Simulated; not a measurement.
**Si on a Al(101) slab cut from the P6_3/mmc phase: a probe moved over the surface at fixed height**

How does the energy of Si on a Al(101) slab cut from the P6_3/mmc phase (18 atoms of substrate and one adsorbate in a 2 × 1 cell) change over two coordinates at once? A grid of runs gives the map.

Computed with an electronic-structure code (DFT PBE+D3(BJ), scalar-relativistic, plane waves, PAW, unless a step's input says otherwise).

**1. The structure to begin with**

Symmetry: P6_3/mmc, No. 194, hexagonal system. Conventional cell: a = 2.815 Å, b = 2.815 Å, c = 9.242 Å, α = 90.00°, β = 90.00°, γ = 120.00°. Around Al (site symmetry -3m) lie 12 Al at 2.81 to 2.82 Å. Al (site symmetry -6m2) has 12 Al at 2.81 to 2.82 Å as nearest neighbours.

Coordinates:

```cif
data_structure
_symmetry_space_group_name_H-M 'P 1'
_symmetry_Int_Tables_number 1
_cell_length_a 2.8148
_cell_length_b 2.8148
_cell_length_c 9.2418
_cell_angle_alpha 90.000
_cell_angle_beta 90.000
_cell_angle_gamma 120.000
_cell_volume 63.41
loop_
_atom_site_label
_atom_site_type_symbol
_atom_site_fract_x
_atom_site_fract_y
_atom_site_fract_z
_atom_site_occupancy
Al1 Al 0.00000 0.00000 0.00000 1
Al2 Al 0.33333 0.66667 0.25000 1
Al3 Al 0.00000 0.00000 0.50000 1
Al4 Al 0.66667 0.33333 0.75000 1
```

It goes back to an entry of the Materials Project.

It is the result of an earlier relaxation at this level (volume 15.85 Å³/atom; gap on the mesh: none (metal)).

**2. Setting up the map**

Atoms count from 1 in the order of the input.

Si is moved over the surface cell at a fixed height above a rigid substrate; the origin of the map has the adsorbate above Al17; the height is held at 3.30 Å.

First coordinate, position of Si19 along the first surface vector, from above Al17: 4 values from 0.00 to 0.75, periodic. Second coordinate, position of Si19 along the second surface vector, from above Al17: 4 values from 0.00 to 0.75, periodic.

Nothing else is relaxed. Points are written as (first, second).

The two vectors of the plane (Å): (2.815, 0.000, 0.000); (-1.407, 9.558, 0.000).

Of the runs on the grid, 8 are shown in the steps below; the others differ only in the two coordinates.

**3. Point (0/4, 0/4) of the map's two axes**

A dipole layer in the vacuum cancels the field that periodic copies would set up if the slab's two faces differ.

The input, input.yaml:

```yaml
crystal:
  lattice:
    - [5.6295564808, 0.0, 0.0]
    - [-1.4073891202, 9.5578778908, 0.0]
    - [0.0, 0.0, 22.1042805494]
  atoms:
    - { symbol: Al, position: [0.2662617278, 0.0650469111, 0.1809604249] }
    - { symbol: Al, position: [0.7662617278, 0.0650469111, 0.1809604249] }
    - { symbol: Al, position: [0.3355374477, 0.3421497907, 0.225391017] }
    - { symbol: Al, position: [0.8355374477, 0.3421497907, 0.225391017] }
    - { symbol: Al, position: [0.1493925917, 0.5975703667, 0.2342771354] }
    - { symbol: Al, position: [0.6493925917, 0.5975703667, 0.2342771354] }
    - { symbol: Al, position: [0.4632477356, 0.8529909426, 0.2431632539] }
    - { symbol: Al, position: [0.9632477357, 0.8529909426, 0.2431632539] }
    - { symbol: Al, position: [0.0317418082, 0.1259746106, 0.2895407011] }
    - { symbol: Al, position: [0.5317418082, 0.1259746106, 0.2895407011] }
    - { symbol: Al, position: [0.0992864967, 0.3978275838, 0.3397800048] }
    - { symbol: Al, position: [0.5992864967, 0.3978275838, 0.3397800048] }
    - { symbol: Al, position: [0.4111916628, 0.6531641993, 0.3465074574] }
    - { symbol: Al, position: [0.9111916628, 0.6531641993, 0.3465074574] }
    - { symbol: Al, position: [0.2244214622, 0.9056957507, 0.3547003707] }
    - { symbol: Al, position: [0.7244214622, 0.9056957507, 0.3547003707] }
    - { symbol: Al, position: [0.2954379713, 0.1744826116, 0.3983065873] }
    - { symbol: Al, position: [0.7954379713, 0.1744826116, 0.3983065873] }
    - { symbol: Si, position: [0.2954379713, 0.1744826116, 0.5475989378] }
basis:
  ecutwfc: 420
kpoints:
  mp_grid: { grid: [5, 3, 1] }
hamiltonian:
  xc: pbe
  dispersion: d3bj
scf:
  occupations: { method: gaussian, width: 0.1 }
output:
  forces: true
  eigenvalues: true
efield:
  axis: 3
  dipole_correction: true
  ramp_width: 0.04
```

Started as:

```bash
dft run input.yaml --threads 1 --pin off --max-ram 3072MiB --backend cpu --events-out ev --progress --plain --runs-dir out
```

Output, cut to the lines that bear on the results:

```text
Warning: RAYON_NUM_THREADS=1 ignored (pool sized by the plan → 1); use --threads N
[...]
Pseudopotentials: kind: paw
Pseudopotential: Al, paw, valence charge 3, recommended cutoff 420 eV (normal), Al.paw
Pseudopotential: Si, paw, valence charge 4, recommended cutoff 420 eV (normal), Si.paw
Functional definition: PBE
[...]
Crystal: 19 atoms, lattice volume = 1189.356 Å³
Basis set: ecut = 420 eV, 23277 PW (Γ), exchange–correlation on 80×144×300 points (8 copies of the dense FFT grid, shifted against one another)
Bands: 48, of which v1, the nominal top of the filled ones, is band 29 counted from 1 (28 counted from 0)
Symmetry: 1 space group operations
Space group: P1 (ITA 1), of the structure as read, at distance tolerance 1.1e-4 Å
k-points: 8 of 15 (time reversal used)
[...]
SCF iter   1: F=—  HF=-10304.973796 eV  |F-HF|=—  |Δ(HF+E_count)|=         —  Δρ=7.31e-3  dr2=9.44e0  ethr=1.77e-3  p=0.060 e·Å  D=9.17e-3 V/Å  ΔV_dip=-0.20 eV  dr2_dipole=3.68e0  V_vac-E_F(+/−)=3.93/4.13 eV  ⟨swp⟩=12.6  Hψ=2463  notcnv=0
[...]
SCF iter   9: F=-10304.809016 eV  HF=-10304.809016 eV  |F-HF|=1.50e-8  |Δ(HF+E_count)|=   7.64e-8  Δρ=1.82e-6  dr2=9.63e-8  ethr=1.72e-10  p=-0.008 e·Å  D=-1.14e-3 V/Å  ΔV_dip=0.03 eV  dr2_dipole=5.43e-9  V_vac-E_F(+/−)=4.17/4.15 eV  ⟨swp⟩=19.8  Hψ=2720  notcnv=0
[...]
SCF converged after 9 iterations
Free energy (F): -10304.809016 eV
[...]
E sigma→0 (E₀):  -10304.761360 eV
Entropy (-TS):   -0.095312 eV (-5.016 meV/atom)
Fermi energy:    -0.880665 eV
Dipole field:    D = -0.001101 V/Å  (p = -0.007234 e·Å, saw-weighted, corrected)
Work function:   Φ+ = 4.1723 eV   Φ− = 4.1480 eV
Levels:          The Fermi level and band energies are counted from a zero that moves with the ramp; work functions are not
[...]
--- Forces (eV/Å), atoms counted from 1 ---
  atom   1  Al     0.00519268     0.18753986    -0.00663226
  atom   2  Al    -0.00671062     0.15493669    -0.06637422
  atom   3  Al     0.00544484     0.02873718     0.05983588
  atom   4  Al    -0.00108077     0.00938014     0.08819471
  atom   5  Al    -0.00539783    -0.02187521     0.01306130
  atom   6  Al     0.00706410    -0.01788966    -0.00648887
  atom   7  Al     0.00537795    -0.14361310    -0.06692872
  atom   8  Al    -0.02331138    -0.16557043    -0.05546512
[...]
--- Band table (eV; the first three rows and the last of 8) ---
[...]
```

It took 50 s on 1 thread of Arm Neoverse V1, shared host; peak memory 1.1 GiB.

Read from this run: work function 4.17 eV (top face), 4.15 eV (bottom face); dipole along +c -0.007 e·Å per cell.

**4. The run at (0/4, 2/4) of the map's two axes**

Edit input.yaml of step 3 so:

```diff
@@ -24,3 +24,3 @@
     - { symbol: Al, position: [0.7954379713, 0.1744826116, 0.3983065873] }
-    - { symbol: Si, position: [0.2954379713, 0.1744826116, 0.5475989378] }
+    - { symbol: Si, position: [0.2954379713, 0.6744826116, 0.5475989378] }
 basis:
```

Started as:

```bash
dft run input.yaml --threads 1 --pin off --max-ram 3072MiB --backend cpu --events-out ev --progress --plain --runs-dir out
```

Output, cut to the lines that bear on the results:

```text
Warning: RAYON_NUM_THREADS=1 ignored (pool sized by the plan → 1); use --threads N
[...]
[... 4 set-up lines as earlier in the session ...]
[...]
Crystal: 19 atoms, lattice volume = 1189.356 Å³
Basis set: ecut = 420 eV, 23277 PW (Γ), exchange–correlation on 80×144×300 points (8 copies of the dense FFT grid, shifted against one another)
Bands: 48, of which v1, the nominal top of the filled ones, is band 29 counted from 1 (28 counted from 0)
[... 2 set-up lines as earlier in the session ...]
k-points: 8 of 15 (time reversal used)
[...]
SCF converged after 11 iterations
Free energy (F): -10303.801163 eV
[...]
E sigma→0 (E₀):  -10303.742131 eV
Entropy (-TS):   -0.118065 eV (-6.214 meV/atom)
Fermi energy:    -0.885356 eV
Dipole field:    D = -0.001996 V/Å  (p = -0.013120 e·Å, saw-weighted, corrected)
Work function:   Φ+ = 4.1989 eV   Φ− = 4.1548 eV
Levels:          The Fermi level and band energies are counted from a zero that moves with the ramp; work functions are not
[...]
--- Forces (eV/Å), atoms counted from 1 ---
  atom   1  Al     0.00151772     0.20764466     0.00558733
  atom   2  Al    -0.01080375     0.20162095    -0.00626792
  atom   3  Al    -0.00290862    -0.00235068     0.03558423
  atom   4  Al     0.00553653     0.01414351     0.02728916
  atom   5  Al    -0.01783937    -0.10044165     0.04089354
  atom   6  Al     0.02789247    -0.10518127     0.01344338
  atom   7  Al     0.00418421    -0.10573482    -0.07614443
  atom   8  Al    -0.02092820    -0.10809871    -0.10123264
[...]
--- Band table (eV; the first three rows and the last of 8) ---
[...]
```

Run time: 51 s. Hardware: 1 thread of Arm Neoverse V1, shared host; peak memory 1.1 GiB.

Read from this run: work function 4.20 eV (top face), 4.15 eV (bottom face); dipole along +c -0.013 e·Å per cell.

**5. The run at (2/4, 0/4) of the map's two axes**

Edit input.yaml of step 4 so:

```diff
@@ -24,3 +24,3 @@
     - { symbol: Al, position: [0.7954379713, 0.1744826116, 0.3983065873] }
-    - { symbol: Si, position: [0.2954379713, 0.6744826116, 0.5475989378] }
+    - { symbol: Si, position: [0.5454379713, 0.1744826116, 0.5475989378] }
 basis:
```

Started as:

```bash
dft run input.yaml --threads 1 --pin off --max-ram 3072MiB --backend cpu --events-out ev --progress --plain --runs-dir out
```

Output, cut to the lines that bear on the results:

```text
[...]
SCF converged after 10 iterations
Free energy (F): -10304.817782 eV
[...]
E sigma→0 (E₀):  -10304.772676 eV
Entropy (-TS):   -0.090213 eV (-4.748 meV/atom)
Fermi energy:    -0.878276 eV
Dipole field:    D = 0.000246 V/Å  (p = 0.001617 e·Å, saw-weighted, corrected)
Work function:   Φ+ = 4.1433 eV   Φ− = 4.1487 eV
Levels:          The Fermi level and band energies are counted from a zero that moves with the ramp; work functions are not
[...]
--- Forces (eV/Å), atoms counted from 1 ---
  atom   1  Al    -0.04884484     0.17003358    -0.02820561
  atom   2  Al     0.04299467     0.16874163    -0.02979521
  atom   3  Al    -0.02064471     0.01327798     0.08346235
  atom   4  Al     0.02500504     0.00560736     0.07418151
  atom   5  Al    -0.00116189     0.00056561    -0.00236107
  atom   6  Al     0.00121195    -0.01228030     0.01767351
  atom   7  Al    -0.01668004    -0.15206453    -0.04604210
  atom   8  Al    -0.00171521    -0.15979433    -0.07455048
[...]
--- Band table (eV; the first three rows and the last of 8) ---
[...]
```

Wall time 50 s (1 thread of Arm Neoverse V1, shared host); peak memory 1.1 GiB.

From the log: work function 4.14 eV.

**6. Grid point (1/4, 0/4) of the map's two axes**

Edit input.yaml of step 5 so:

```diff
@@ -24,3 +24,3 @@
     - { symbol: Al, position: [0.7954379713, 0.1744826116, 0.3983065873] }
-    - { symbol: Si, position: [0.5454379713, 0.1744826116, 0.5475989378] }
+    - { symbol: Si, position: [0.4204379713, 0.1744826116, 0.5475989378] }
 basis:
```

Started as:

```bash
dft run input.yaml --threads 1 --pin off --max-ram 3072MiB --backend cpu --events-out ev --progress --plain --runs-dir out
```

Output, cut to the lines that bear on the results:

```text
[...]
SCF converged after 10 iterations
Free energy (F): -10304.813301 eV
[...]
E sigma→0 (E₀):  -10304.767022 eV
Entropy (-TS):   -0.092559 eV (-4.872 meV/atom)
Fermi energy:    -0.879976 eV
Dipole field:    D = -0.000498 V/Å  (p = -0.003274 e·Å, saw-weighted, corrected)
Work function:   Φ+ = 4.1596 eV   Φ− = 4.1486 eV
Levels:          The Fermi level and band energies are counted from a zero that moves with the ramp; work functions are not
[...]
--- Forces (eV/Å), atoms counted from 1 ---
  atom   1  Al    -0.03168672     0.18102349    -0.00807498
  atom   2  Al     0.02507652     0.15801728    -0.05748909
  atom   3  Al    -0.01475626     0.02350671     0.07141265
  atom   4  Al     0.01666370     0.00476732     0.08188476
  atom   5  Al    -0.00448001    -0.00968825     0.00478702
  atom   6  Al     0.00545800    -0.01518449     0.00523841
  atom   7  Al    -0.00629110    -0.14496394    -0.05667025
  atom   8  Al    -0.01416057    -0.16498610    -0.06729725
[...]
--- Band table (eV; the first three rows and the last of 8) ---
[...]
```

Wall time 54 s (1 thread of Arm Neoverse V1, shared host); peak memory 1.1 GiB.

This gives work function 4.16 eV.

**7. The run at (2/4, 3/4) of the map's two axes**

Edit input.yaml of step 6 so:

```diff
@@ -24,3 +24,3 @@
     - { symbol: Al, position: [0.7954379713, 0.1744826116, 0.3983065873] }
-    - { symbol: Si, position: [0.4204379713, 0.1744826116, 0.5475989378] }
+    - { symbol: Si, position: [0.5454379713, 0.9244826116, 0.5475989378] }
 basis:
```

Started as:

```bash
dft run input.yaml --threads 1 --pin off --max-ram 3072MiB --backend cpu --events-out ev --progress --plain --runs-dir out
```

Output, cut to the lines that bear on the results:

```text
[...]
SCF converged after 12 iterations
Free energy (F): -10304.145793 eV
[...]
E sigma→0 (E₀):  -10304.097742 eV
Entropy (-TS):   -0.096101 eV (-5.058 meV/atom)
Fermi energy:    -0.859709 eV
Dipole field:    D = 0.000158 V/Å  (p = 0.001038 e·Å, saw-weighted, corrected)
Work function:   Φ+ = 4.1247 eV   Φ− = 4.1282 eV
Levels:          The Fermi level and band energies are counted from a zero that moves with the ramp; work functions are not
[...]
--- Forces (eV/Å), atoms counted from 1 ---
  atom   1  Al    -0.00613212     0.16319487     0.02335711
  atom   2  Al     0.00624478     0.19772020     0.03118602
  atom   3  Al     0.00761434     0.05464665     0.07163396
  atom   4  Al     0.00233849     0.02997781     0.07449939
  atom   5  Al    -0.02287998    -0.06185970    -0.02100831
  atom   6  Al     0.03014816    -0.06470237    -0.00401303
  atom   7  Al    -0.01165282    -0.16097625    -0.05900716
  atom   8  Al    -0.01047762    -0.16425652    -0.08841818
[...]
--- Band table (eV; the first three rows and the last of 8) ---
[...]
```

It took 58 s on 1 thread of Arm Neoverse V1, shared host; peak memory 1.1 GiB.

From the log: work function 4.12 eV.

**8. Point (3/4, 2/4) of the map's two axes**

Edit input.yaml of step 7 so:

```diff
@@ -24,3 +24,3 @@
     - { symbol: Al, position: [0.7954379713, 0.1744826116, 0.3983065873] }
-    - { symbol: Si, position: [0.5454379713, 0.9244826116, 0.5475989378] }
+    - { symbol: Si, position: [0.6704379713, 0.6744826116, 0.5475989378] }
 basis:
```

Started as:

```bash
dft run input.yaml --threads 1 --pin off --max-ram 3072MiB --backend cpu --events-out ev --progress --plain --runs-dir out
```

Output, cut to the lines that bear on the results:

```text
[...]
SCF converged after 11 iterations
Free energy (F): -10303.798991 eV
[...]
E sigma→0 (E₀):  -10303.739842 eV
Entropy (-TS):   -0.118299 eV (-6.226 meV/atom)
Fermi energy:    -0.885614 eV
Dipole field:    D = -0.001959 V/Å  (p = -0.012877 e·Å, saw-weighted, corrected)
Work function:   Φ+ = 4.1983 eV   Φ− = 4.1550 eV
Levels:          The Fermi level and band energies are counted from a zero that moves with the ramp; work functions are not
[...]
--- Forces (eV/Å), atoms counted from 1 ---
  atom   1  Al    -0.01823016     0.20407295    -0.00415282
  atom   2  Al     0.00934713     0.20437512     0.00330910
  atom   3  Al    -0.00014973     0.00714991     0.02393552
  atom   4  Al     0.00525143     0.00446954     0.04019183
  atom   5  Al     0.01554535    -0.10485743     0.00757296
  atom   6  Al    -0.00703882    -0.09989912     0.05001785
  atom   7  Al    -0.02580102    -0.10853320    -0.09099680
  atom   8  Al     0.00974136    -0.10273810    -0.08875580
[...]
--- Band table (eV; the first three rows and the last of 8) ---
[...]
```

Run time: 52 s. Hardware: 1 thread of Arm Neoverse V1, shared host; peak memory 1.1 GiB.

This gives work function 4.20 eV (top face), 4.16 eV (bottom face); dipole along +c -0.013 e·Å per cell.

**9. The run at (1/4, 1/4) of the map's two axes**

Edit input.yaml of step 8 so:

```diff
@@ -24,3 +24,3 @@
     - { symbol: Al, position: [0.7954379713, 0.1744826116, 0.3983065873] }
-    - { symbol: Si, position: [0.6704379713, 0.6744826116, 0.5475989378] }
+    - { symbol: Si, position: [0.4204379713, 0.4244826116, 0.5475989378] }
 basis:
```

Started as:

```bash
dft run input.yaml --threads 1 --pin off --max-ram 3072MiB --backend cpu --events-out ev --progress --plain --runs-dir out
```

Output, cut to the lines that bear on the results:

```text
Warning: RAYON_NUM_THREADS=1 ignored (pool sized by the plan → 1); use --threads N
[...]
[... 4 set-up lines as earlier in the session ...]
[...]
Crystal: 19 atoms, lattice volume = 1189.356 Å³
Basis set: ecut = 420 eV, 23277 PW (Γ), exchange–correlation on 80×144×300 points (8 copies of the dense FFT grid, shifted against one another)
Bands: 48, of which v1, the nominal top of the filled ones, is band 29 counted from 1 (28 counted from 0)
[... 2 set-up lines as earlier in the session ...]
k-points: 8 of 15 (time reversal used)
[...]
SCF converged after 11 iterations
Free energy (F): -10303.999420 eV
[...]
E sigma→0 (E₀):  -10303.938731 eV
Entropy (-TS):   -0.121379 eV (-6.388 meV/atom)
Fermi energy:    -0.898924 eV
Dipole field:    D = -0.002888 V/Å  (p = -0.018982 e·Å, saw-weighted, corrected)
Work function:   Φ+ = 4.2269 eV   Φ− = 4.1630 eV
Levels:          The Fermi level and band energies are counted from a zero that moves with the ramp; work functions are not
[...]
--- Forces (eV/Å), atoms counted from 1 ---
  atom   1  Al    -0.02456988     0.20174839     0.00060264
  atom   2  Al     0.01684835     0.17597345    -0.07151839
  atom   3  Al    -0.01549228     0.00473487     0.03754691
  atom   4  Al     0.02009827    -0.01537466     0.05611243
  atom   5  Al    -0.01836943    -0.07582219     0.01677321
  atom   6  Al     0.02433453    -0.06386350     0.02378571
  atom   7  Al     0.00018417    -0.10314995    -0.07726532
  atom   8  Al    -0.01300309    -0.12608210    -0.08692402
[...]
--- Band table (eV; the first three rows and the last of 8) ---
[...]
```

Run time: 53 s. Hardware: 1 thread of Arm Neoverse V1, shared host; peak memory 1.1 GiB.

From the log: work function 4.23 eV (top face), 4.16 eV (bottom face); dipole along +c -0.019 e·Å per cell.

**10. Grid point (3/4, 3/4) of the map's two axes**

Edit input.yaml of step 9 so:

```diff
@@ -24,3 +24,3 @@
     - { symbol: Al, position: [0.7954379713, 0.1744826116, 0.3983065873] }
-    - { symbol: Si, position: [0.4204379713, 0.4244826116, 0.5475989378] }
+    - { symbol: Si, position: [0.6704379713, 0.9244826116, 0.5475989378] }
 basis:
```

Started as:

```bash
dft run input.yaml --threads 1 --pin off --max-ram 3072MiB --backend cpu --events-out ev --progress --plain --runs-dir out
```

Output, cut to the lines that bear on the results:

```text
[...]
SCF converged after 11 iterations
Free energy (F): -10304.152648 eV
[...]
E sigma→0 (E₀):  -10304.104035 eV
Entropy (-TS):   -0.097224 eV (-5.117 meV/atom)
Fermi energy:    -0.859064 eV
Dipole field:    D = 0.000081 V/Å  (p = 0.000532 e·Å, saw-weighted, corrected)
Work function:   Φ+ = 4.1252 eV   Φ− = 4.1270 eV
Levels:          The Fermi level and band energies are counted from a zero that moves with the ramp; work functions are not
[...]
--- Forces (eV/Å), atoms counted from 1 ---
  atom   1  Al    -0.01123928     0.15139431     0.02527668
  atom   2  Al     0.01037733     0.20709160     0.03249929
  atom   3  Al     0.00524153     0.06173116     0.07061851
  atom   4  Al     0.00505971     0.02946710     0.08118785
  atom   5  Al     0.00435663    -0.06074511    -0.02013116
  atom   6  Al     0.00233218    -0.07163136    -0.00206569
  atom   7  Al    -0.03069210    -0.16537453    -0.06824660
  atom   8  Al     0.01004064    -0.15840455    -0.07717548
[...]
--- Band table (eV; the first three rows and the last of 8) ---
[...]
```

Wall time 54 s (1 thread of Arm Neoverse V1, shared host); peak memory 1.1 GiB.

This gives work function 4.13 eV.

**11. Energy over the grid**

16 points were computed. Energies in eV, from the lowest computed point:

```tsv
position of Si19 along the second surface vector, from above Al17 ↓, position of Si19 along the first surface vector, from above Al17 →	0/4	1/4	2/4	3/4
3/4	0.66	0.67	0.67	0.67
2/4	1.02	1.01	1.02	1.02
1/4	0.82	0.82	0.82	0.82
0/4	0.01	0.00	0.00	0.00
```

The dipole moment (e·Å) at each point:

```tsv
position of Si19 along the second surface vector, from above Al17 ↓, position of Si19 along the first surface vector, from above Al17 →	0/4	1/4	2/4	3/4
3/4	0.001	0.001	0.001	0.001
2/4	−0.013	−0.014	−0.013	−0.013
1/4	−0.019	−0.019	−0.018	−0.018
0/4	−0.007	−0.003	0.002	−0.002
```

**12. What came out**

```
              quantity                                                                                                               value
          lowest point                                                a bridge site between two Al atoms, (2/4, 0/4) of the map's two axes
highest computed point                                                          (3/4, 2/4) of the map's two axes, 1.02 eV above the lowest
   dipole moment (e·Å)  −0.019 at (1/4, 1/4) of the map's two axes to 0.002 at (2/4, 0/4) of the map's two axes; 0.002 at the lowest point
   time for all points                                                                                     15 min on 1 thread, shared host
```

In words: The lowest computed point is at a bridge site between two Al atoms, (2/4, 0/4) of the map's two axes. The highest computed point, (3/4, 2/4) of the map's two axes, lies 1.02 eV above the lowest. The runs have no spin polarisation, so an open-shell adsorbate far from the surface lies too high. The host is rigid and the atom is kept to this plane, so wells and barriers of the map are not those of diffusion.
